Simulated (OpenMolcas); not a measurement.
# Os⁶⁺ among point charges: CASSCF and CASPT2 levels and susceptibility

Aim: the splitting of the states of Os⁶⁺ in the field of 6 point charges, its lowest levels with spin-orbit coupling and its magnetic susceptibility.

Method: state-averaged CASSCF and CASPT2, spin-orbit coupling by RASSI with atomic mean-field integrals. Code: OpenMolcas 26.06.

## Step 1: The system

| Property | Result |
| --- | --- |
| Species | Os⁶⁺ (osmium, Z = 76, 70 electrons) |
| Basis | ANO-RCC-VDZP [7s6p4d2f1g], 68 functions |
| Scalar Hamiltonian | DKH2, point nucleus |
| Inactive shells | 1s 2s 2p 3s 3p 3d 4s 4p 4d 4f 5s 5p |
| Active space | 2 electrons in 5 orbitals (5d) |
| Some configurations of this space | 5d² |
| Orbitals | optimised for each spin and parity, averaged over all roots |

The outer shells:

5d2
```
5d [↑ ][↑ ][  ][  ][  ]
```

The ion sits among 6 point charges of -1.5 e arranged as a tetragonal octahedron (D4h), 1.81 Å from the ion, with the axial distance 1.828 Å.

Each step is its own input file, run in one work folder so that later steps find the files of earlier ones. Labels, J, g values, rates, χT and fits are worked out afterwards by a script from the matrices that RASSI stores. The input lists half of the charges; inversion (Group=XYZ) makes the rest.

## Step 2: Basis and integrals

File a.inp:

```
&GATEWAY
Coord
1

Os 0.0 0.0 0.0
Basis=ANO-RCC-VDZP
Group=XYZ
NoMove
AngMom=0.0 0.0 0.0
AMFI
XField
3 Angstrom 0
1.810000 0.000000 0.000000 -1.500000
0.000000 1.810000 0.000000 -1.500000
0.000000 0.000000 1.828100 -1.500000
&SEWARD
```

On the command line:

```console
> OMP_NUM_THREADS=1 MOLCAS_MEM=1689 MOLCAS_PROJECT=a pymolcas a.inp > a.log
```

The log of the run:

```text
Basis set label: OS.ANO-RCC...7S6P4D2F1G.

      Electronic valence basis set:
      ------------------
      Associated Effective Charge  76.000000 au
      Associated Actual Charge     76.000000 au
      Nuclear Model: Point charge

      Shell  nPrim  nBasis  Cartesian Spherical Contaminant
         s      24       7        X
         p      21       6        X
         d      15       4                 X
         f      11       2                 X
         g       4       1                 X
                  Relativistic Douglas-Kroll-Hess integrals:
                    - DKH order of Hamiltonian: 2
                    - DKH order of Properties : 0
                  Atomic mean-field integrals
```

## Step 3: CASSCF: triplets of even parity, 10 roots

File a.inp:

```
&RASSCF
FileOrb=start.orb
Symmetry=1
Spin=3
nActEl=2 0 0
Inactive=15 19
Ras2=5 0
CIRoot=10 10 1
SDav=10
CIMx=300
Iter=120 100
PrWF=0.3
OrbListing=Nothing
MaxOrb=0
>>> COPY $Project.JobIph JOB001
```

start.orb holds the contracted functions of the basis, ordered by shell, or the orbitals of the step before.

The log of the run (excerpt; [...] marks lines left out):

```text
[...]
      Number of active orbitals                  5
[...]
      Spin quantum number                      1.0
[...]
      Active orbitals                            5   0
[...]
      Number of CSFs                            10
      Number of root(s) required                10
[...]
      Convergence after  8 iterations
[...]
      Natural orbitals and occupation numbers for root  1
      sym 1:   0.067654   0.932346   0.000000   0.932346   0.067654
      Natural orbitals and occupation numbers for root  2
      sym 1:   0.925776   0.925776   0.000000   0.074224   0.074224
      Natural orbitals and occupation numbers for root  3
      sym 1:   0.925776   0.074224   0.074224   0.925776   0.000000
::    RASSCF root number  1 Total energy: -17245.46395274
::    RASSCF root number  2 Total energy: -17245.46287732
::    RASSCF root number  3 Total energy: -17245.46287732
[...]
::    RASSCF root number  7 Total energy: -17245.37793492
::    RASSCF root number  8 Total energy: -17245.36662578
::    RASSCF root number  9 Total energy: -17245.36662578
::    RASSCF root number 10 Total energy: -17245.36310432
```

## Step 4: Reference wave functions, singlets of even parity, 15 roots

File a.inp:

```
&RASSCF
FileOrb=start.orb
Symmetry=1
Spin=1
nActEl=2 0 0
Inactive=15 19
Ras2=5 0
CIRoot=15 15 1
SDav=15
CIMx=300
Iter=120 100
PrWF=0.3
OrbListing=Nothing
MaxOrb=0
>>> COPY $Project.JobIph JOB002
```

On the command line:

```console
> OMP_NUM_THREADS=1 MOLCAS_MEM=1689 MOLCAS_PROJECT=a pymolcas a.inp > a.log
```

The log of the run (excerpt; [...] marks lines left out):

```text
[...]
      Number of active orbitals                  5
[...]
      Spin quantum number                      0.0
[...]
      Active orbitals                            5   0
[...]
      Number of CSFs                            15
      Number of root(s) required                15
[...]
      Convergence after  7 iterations
[...]
      Natural orbitals and occupation numbers for root  1
      sym 1:   0.911175   0.088825   0.911175  -0.000000   0.088825
      Natural orbitals and occupation numbers for root  2
      sym 1:   0.088752   0.911248   0.911248   0.088752   0.000000
      Natural orbitals and occupation numbers for root  3
      sym 1:   0.911248   0.911248   0.088752  -0.000000   0.088752
::    RASSCF root number  1 Total energy: -17245.40190278
::    RASSCF root number  2 Total energy: -17245.40039860
::    RASSCF root number  3 Total energy: -17245.40039860
[...]
::    RASSCF root number 12 Total energy: -17245.33489860
::    RASSCF root number 13 Total energy: -17245.30567755
::    RASSCF root number 14 Total energy: -17245.30536295
::    RASSCF root number 15 Total energy: -17245.20014440
```

## Step 5: RASSI: spin-orbit coupling between the states

File a.inp:

```
&RASSI
NrOfJobIphs=2 10 15
1 2 3 4 5 6 7 8 9 10
1 2 3 4 5 6 7 8 9 10 11 12 13 14 15
IphNames
JOB001
JOB002
EJob
SpinOrbit
DIPRint=1.0
SOCoupling=1000.0
Subsets=2
Property=9
'ANGMOM' 1 'ANGMOM' 2 'ANGMOM' 3 'MLTPL  1' 1 'MLTPL  1' 2 'MLTPL  1' 3
'AMFI' 1 'AMFI' 2 'AMFI' 3
SOProperty=3
'ANGMOM' 1 'ANGMOM' 2 'ANGMOM' 3
```

On the command line:

```console
> OMP_NUM_THREADS=1 MOLCAS_MEM=1689 MOLCAS_PROJECT=a pymolcas a.inp > a.log
```

The log of the run (excerpt; [...] marks lines left out):

```text
SPIN-FREE ENERGIES:
  (Shifted by EMIN (a.u.) =     -17245.4639527423)
 SF State       Relative EMIN(au)   Rel lowest level(eV)    D:o, cm**(-1)      L_eff
     1             0.0000000000        0.0000000000              0.0000         2.9
     2             0.0010754205        0.0292636816            236.0275         2.9
     3             0.0010754205        0.0292636816            236.0275         2.9
     4             0.0398531134        1.0844584627           8746.7474         3.0
     5             0.0408053883        1.1103711819           8955.7476         3.0
     6             0.0408053883        1.1103711819           8955.7476         3.0
    11             0.0620499668        1.6884656122          13618.3936         2.7
    12             0.0635541444        1.7293963700          13948.5224         2.7
    13             0.0635541444        1.7293963700          13948.5224         2.7
    14             0.0641276837        1.7450031695          14074.3997         3.0
[...]
Eigenvalues of complex Hamiltonian:
   -----------------------------------
  (Shifted by EMIN (a.u.) =     -17245.4639527423)
 SO State       Relative EMIN(au)   Rel lowest level(eV)    D:o, cm**(-1)     J-value
     1            -0.0467095650        0.0000000000              0.0000         2.0
     2            -0.0461692844        0.0147017836            118.5779         1.2
     3            -0.0404677410        0.1698486824           1369.9220         1.9
     4            -0.0404677410        0.1698486822           1369.9220         1.9
     5            -0.0397753300        0.1886901461           1521.8887         1.3
     6             0.0036907182        1.3714615713          11061.5836         2.4
     7             0.0036907182        1.3714615711          11061.5836         2.4
     8             0.0038849082        1.3767457508          11104.2033         2.7
     9             0.0187589089        1.7814879286          14368.6692         2.4
    10             0.0193766895        1.7982985956          14504.2563         2.4
    11             0.0193766895        1.7982985959          14504.2563         2.4
[...]
```

Time for these steps: 4.6 s (1 thread of Arm Neoverse V2, shared host).

Spin-free states, with their symmetry labels:

| state | degeneracy | E (cm-1) | free-ion L (%) |
| --- | --- | --- | --- |
| 3A2 | 1 | 0 | F (96) |
| 3E | 2 | 236 | F (97) |
| 3B2 | 1 | 8747 | F (100) |
| 3E | 2 | 8956 | F (100) |
| 1B2 | 1 | 13618 | D (72) |
| 1E | 2 | 13949 | D (72) |
| 1B1 | 1 | 14074 | D (59) |
| 1A1 | 1 | 14500 | D (59) |
| 3B1 | 1 | 18879 | F (100) |
| 3E | 2 | 21361 | P (96) |
| 3A2 | 1 | 22134 | P (96) |
| 1B2 | 1 | 24891 | G (72) |
| 1E | 2 | 25117 | G (73) |
| 1A1 | 1 | 26082 | G (88) |
| 1E | 2 | 27493 | G (100) |
| 1A2 | 1 | 28324 | G (100) |
| 1B1 | 1 | 34737 | G (59) |
| 1A1 | 1 | 34806 | G (59) |
| 1A1 | 1 | 57899 | S (88) |

With spin-orbit coupling:

```csv
E (cm-1),Degeneracy,Label,2S+1,g
0.0,1,A1,3,
118.6,1,B1,3,
1370,2,E,3,0.00 0.00 1.83
1522,1,B2,3,
11062,2,E,3,0.00 0.00 1.32
11104,1,A2,3,
14369,1,B2,3,
14504,2,E,3,0.00 0.00 1.80
14908,1,A1,3,
16487,1,B1,3,
21710,2,E,3,0.00 0.00 0.30
21746,1,B1,1,
21851,1,A2,3,
22228,1,A1,1,
23143,1,A1,3,
23271,1,B1,3,
24214,1,B2,1,
24311,2,E,1,0.00 0.00 0.74
24497,1,A1,3,
28447,1,B2,3,
28450,2,E,3,0.00 0.00 4.06
29283,1,A2,3,
29611,2,E,3,0.00 0.00 2.55
36725,1,B1,3,
```

Principal g values are given for doublets only; a zero marks a field direction without first-order Zeeman splitting.

Powder χT (cm³ K/mol): 0.00 at 2 K, 0.00 at 5 K, 0.00 at 10 K, 0.00 at 20 K, 0.01 at 50 K, 0.02 at 100 K, 0.03 at 150 K, 0.04 at 200 K, 0.05 at 250 K, 0.06 at 300 K.

Orbitals of the lowest block (energies include the constant potential of the surroundings):

| shell | space | energy (hartree) | mean occupation | ⟨r²⟩ (bohr²) |
| --- | --- | --- | --- | --- |
| 1s | inactive | -2724.1040 | 2.000 | 0.000402 |
| 2s | inactive | -480.3906 | 2.000 | 0.00656 |
| 2p | inactive | -420.2171 | 6.000 | 0.00546 |
| 3s | inactive | -114.4269 | 2.000 | 0.0428 |
| 3p | inactive | -96.3292 | 6.000 | 0.0435 |
| 3d | inactive | -75.1761 | 10.000 | 0.0364 |
| 4s | inactive | -25.6655 | 2.000 | 0.211 |
| 4p | inactive | -19.5903 | 6.000 | 0.239 |
| 4d | inactive | -11.7113 | 10.000 | 0.277 |
| 4f | inactive | -2.9460 | 14.000 | 0.365 |
| 5s | inactive | -4.2111 | 2.000 | 1.14 |
| 5p | inactive | -2.4626 | 6.000 | 1.44 |
| 5d | RAS2 |  | 2.000 | 2.36 |

## Step 6: CASPT2: IPEA 0.25, imaginary shift 0.1 (closed shells correlated: 5s 5p)

File a.inp:

```
>>> COPY JOB001 $Project.JobIph
&CASPT2
Multistate=10 1 2 3 4 5 6 7 8 9 10
NoMult
Frozen=14 16
IPEA=0.25
Imaginary=0.1
MaxIter=60
WThr=0.0 0.3 0.05
PrWF=0.5
NoMix
>>> COPY JOB002 $Project.JobIph
&CASPT2
Multistate=15 1 2 3 4 5 6 7 8 9 10 11 12 13 14 15
NoMult
Frozen=14 16
IPEA=0.25
Imaginary=0.1
MaxIter=60
WThr=0.0 0.3 0.05
PrWF=0.5
NoMix
```

The log of the run:

```text
Orbital specifications:
      -----------------------

      Symmetry species                           1   2
                                                ag  au
      Frozen orbitals                           14  16
      Inactive orbitals                          1   3
      Active orbitals                            5   0
      Secondary orbitals                        16  13
      Deleted orbitals                           0   0
      Number of basis functions                 36  32
Type of calculation                        SS-CASPT2
      Fock operator                              state-specific
      IPEA shift                                 0.25
      Real shift                                 0.00
      Imaginary shift                            0.10
      The input orbitals will be transformed to quasi-canonical
Reference energy:      -17245.4639527423
      E2 (Non-variational):      -0.1541799315
      Shift correction:          -0.0000441308
      E2 (Variational):          -0.1542240623
      Total energy:          -17245.6181768046
      Residual norm:              0.0000001264
      Reference weight:           0.97557
      Contributions to the CASPT2 correlation energy
      Active & Virtual Only:         -0.0025416504
      One Inactive Excited:          -0.0552171387
      Two Inactive Excited:          -0.0964211424
Reference energy:      -17245.4628773219
      E2 (Non-variational):      -0.1543740475
      Shift correction:          -0.0000444124
      E2 (Variational):          -0.1544184600
      Total energy:          -17245.6172957818
      Residual norm:              0.0000001412
      Reference weight:           0.97549
      Contributions to the CASPT2 correlation energy
      Active & Virtual Only:         -0.0025873064
      One Inactive Excited:          -0.0553769142
      Two Inactive Excited:          -0.0964098269
::    CASPT2 Root  1     Total energy: -17245.61817680
::    CASPT2 Root  2     Total energy: -17245.61729578
::    CASPT2 Root  3     Total energy: -17245.61729578
::    CASPT2 Root  4     Total energy: -17245.57734976
::    CASPT2 Root  5     Total energy: -17245.57655968
::    CASPT2 Root  6     Total energy: -17245.57655968
::    CASPT2 Root  7     Total energy: -17245.53099966
::    CASPT2 Root  8     Total energy: -17245.52735722
::    CASPT2 Root  9     Total energy: -17245.52735723
::    CASPT2 Root 10     Total energy: -17245.52348175
Orbital specifications:
      -----------------------

      Symmetry species                           1   2
                                                ag  au
      Frozen orbitals                           14  16
      Inactive orbitals                          1   3
      Active orbitals                            5   0
      Secondary orbitals                        16  13
      Deleted orbitals                           0   0
      Number of basis functions                 36  32
Type of calculation                        SS-CASPT2
      Fock operator                              state-specific
      IPEA shift                                 0.25
      Real shift                                 0.00
      Imaginary shift                            0.10
      The input orbitals will be transformed to quasi-canonical
Reference energy:      -17245.4019027755
      E2 (Non-variational):      -0.1608078738
      Shift correction:          -0.0000594808
      E2 (Variational):          -0.1608673546
      Total energy:          -17245.5627701301
      Residual norm:              0.0000004481
      Reference weight:           0.97323
      Contributions to the CASPT2 correlation energy
      Active & Virtual Only:         -0.0066302200
      One Inactive Excited:          -0.0547146182
      Two Inactive Excited:          -0.0994630355
Reference energy:      -17245.4003985979
      E2 (Non-variational):      -0.1610251494
      Shift correction:          -0.0000605811
      E2 (Variational):          -0.1610857305
      Total energy:          -17245.5614843284
      Residual norm:              0.0000004801
      Reference weight:           0.97312
      Contributions to the CASPT2 correlation energy
      Active & Virtual Only:         -0.0066843723
      One Inactive Excited:          -0.0547921899
      Two Inactive Excited:          -0.0995485873
::    CASPT2 Root  1     Total energy: -17245.56277013
::    CASPT2 Root  2     Total energy: -17245.56148433
::    CASPT2 Root  3     Total energy: -17245.56148431
::    CASPT2 Root  4     Total energy: -17245.55990851
::    CASPT2 Root  5     Total energy: -17245.55815769
::    CASPT2 Root  6     Total energy: -17245.51044594
::    CASPT2 Root  7     Total energy: -17245.50960001
::    CASPT2 Root  8     Total energy: -17245.50960003
::    CASPT2 Root  9     Total energy: -17245.50796763
::    CASPT2 Root 10     Total energy: -17245.49786402
::    CASPT2 Root 11     Total energy: -17245.49786402
::    CASPT2 Root 12     Total energy: -17245.49372204
::    CASPT2 Root 13     Total energy: -17245.46517646
::    CASPT2 Root 14     Total energy: -17245.46494726
::    CASPT2 Root 15     Total energy: -17245.37190575
```

This run took 2.2 s in all on 1 thread of Arm Neoverse V2, shared host.

SS-CASPT2: lowest energy less the reference's lowest, -0.1542 hartree; reference weights 0.971 to 0.976.

States without spin-orbit coupling:

| state | degeneracy | E (cm-1) | free-ion L (%) |
| --- | --- | --- | --- |
| 3A2 | 1 | 0 | F (96) |
| 3E | 2 | 193 | F (97) |
| 3B2 | 1 | 8960 | F (100) |
| 3E | 2 | 9134 | F (100) |
| 1B2 | 1 | 12160 | D (72) |
| 1E | 2 | 12443 | D (72) |
| 1B1 | 1 | 12788 | D (59) |
| 1A1 | 1 | 13173 | D (59) |
| 3B1 | 1 | 19133 | F (100) |
| 3E | 2 | 19933 | P (96) |
| 3A2 | 1 | 20783 | P (96) |
| 1B2 | 1 | 23644 | G (72) |
| 1E | 2 | 23830 | G (73) |
| 1A1 | 1 | 24188 | G (88) |
| 1E | 2 | 26406 | G (100) |
| 1A2 | 1 | 27315 | G (100) |
| 1B1 | 1 | 33580 | G (59) |
| 1A1 | 1 | 33630 | G (59) |
| 1A1 | 1 | 54050 | S (88) |

With spin-orbit coupling:

```json
{"E (cm-1)": "0", "Degeneracy": "1", "Label": "A1", "2S+1": "3", "g": ""}
{"E (cm-1)": "98", "Degeneracy": "1", "Label": "B1", "2S+1": "3", "g": ""}
{"E (cm-1)": "1340", "Degeneracy": "2", "Label": "E", "2S+1": "3", "g": "0.00 0.00 1.83"}
{"E (cm-1)": "1470", "Degeneracy": "1", "Label": "B2", "2S+1": "3", "g": ""}
{"E (cm-1)": "11180", "Degeneracy": "2", "Label": "E", "2S+1": "3", "g": "0.00 0.00 1.29"}
{"E (cm-1)": "11200", "Degeneracy": "1", "Label": "A2", "2S+1": "3", "g": ""}
{"E (cm-1)": "14330", "Degeneracy": "1", "Label": "B2", "2S+1": "3", "g": ""}
{"E (cm-1)": "14490", "Degeneracy": "2", "Label": "E", "2S+1": "3", "g": "0.00 0.00 1.73"}
{"E (cm-1)": "14550", "Degeneracy": "1", "Label": "A1", "2S+1": "3", "g": ""}
{"E (cm-1)": "16780", "Degeneracy": "1", "Label": "B1", "2S+1": "3", "g": ""}
{"E (cm-1)": "20830", "Degeneracy": "1", "Label": "B1", "2S+1": "1", "g": ""}
{"E (cm-1)": "21240", "Degeneracy": "1", "Label": "A1", "2S+1": "1", "g": ""}
{"E (cm-1)": "21830", "Degeneracy": "2", "Label": "E", "2S+1": "3", "g": "0.00 0.00 0.32"}
{"E (cm-1)": "21960", "Degeneracy": "1", "Label": "A2", "2S+1": "3", "g": ""}
{"E (cm-1)": "22920", "Degeneracy": "1", "Label": "A1", "2S+1": "3", "g": ""}
{"E (cm-1)": "23180", "Degeneracy": "1", "Label": "B1", "2S+1": "3", "g": ""}
{"E (cm-1)": "23260", "Degeneracy": "1", "Label": "B2", "2S+1": "1", "g": ""}
{"E (cm-1)": "23320", "Degeneracy": "2", "Label": "E", "2S+1": "1", "g": "0.00 0.00 0.76"}
{"E (cm-1)": "23490", "Degeneracy": "1", "Label": "A1", "2S+1": "3", "g": ""}
{"E (cm-1)": "27910", "Degeneracy": "2", "Label": "E", "2S+1": "3", "g": "0.00 0.00 2.51"}
{"E (cm-1)": "27950", "Degeneracy": "1", "Label": "B2", "2S+1": "3", "g": ""}
{"E (cm-1)": "28000", "Degeneracy": "1", "Label": "A2", "2S+1": "3", "g": ""}
{"E (cm-1)": "28430", "Degeneracy": "2", "Label": "E", "2S+1": "3", "g": "0.00 0.00 1.16"}
{"E (cm-1)": "35590", "Degeneracy": "1", "Label": "B1", "2S+1": "3", "g": ""}
```

Powder χT (cm³ K/mol): 0.00 at 2 K, 0.00 at 5 K, 0.00 at 10 K, 0.00 at 20 K, 0.01 at 50 K, 0.02 at 100 K, 0.03 at 150 K, 0.04 at 200 K, 0.05 at 250 K, 0.06 at 300 K.

## Step 7: The methods side by side

A. CASSCF
B. SS-CASPT2, IPEA 0.25, imaginary shift 0.1 (closed shells correlated: 5s 5p)

| method | ground state | first state of that spin (cm-1) | first gap with spin-orbit (cm-1) | χT at 300 K |
| --- | --- | --- | --- | --- |
| A | 3A2 | 3E 236 | 118.6 | 0.06 |
| B | 3A2 | 3E 193.4 | 98.0 | 0.06 |

## Step 8: Results

| quantity | value |
| --- | --- |
| method | SS-CASPT2, IPEA 0.25, imaginary shift 0.1 (closed shells correlated: 5s 5p) |
| spin-free ground state | 3A2, 1-fold in its orbital part |
| first state of the same spin within the active space | 3E at 193 cm⁻¹ |
| lowest level | 1-fold A1 |
| next level | 98.0 cm⁻¹ |
| χT at 300 K | 0.06 cm³ K/mol |
| effective moment at 300 K | 0.72 μB |

Cost by method:

| method | time of its own steps | time with the reference |
| --- | --- | --- |
| A. CASSCF | 4.6 s | 4.6 s |
| B. SS-CASPT2, IPEA 0.25, imaginary shift 0.1, +5s 5p | 2.2 s | 6.8 s |

Times are of one thread on a shared host.

What this shows: The spin-free ground state (3A2) comes to 96 % from free-ion F terms and keeps the highest spin of the shell. χT at 300 K is 0.06, against 1.00 cm³ K/mol for the spin alone, so spin-orbit coupling lowers it. The field of point charges can differ much from that of real complexes. This is an electrostatic model: the charges have no orbitals.
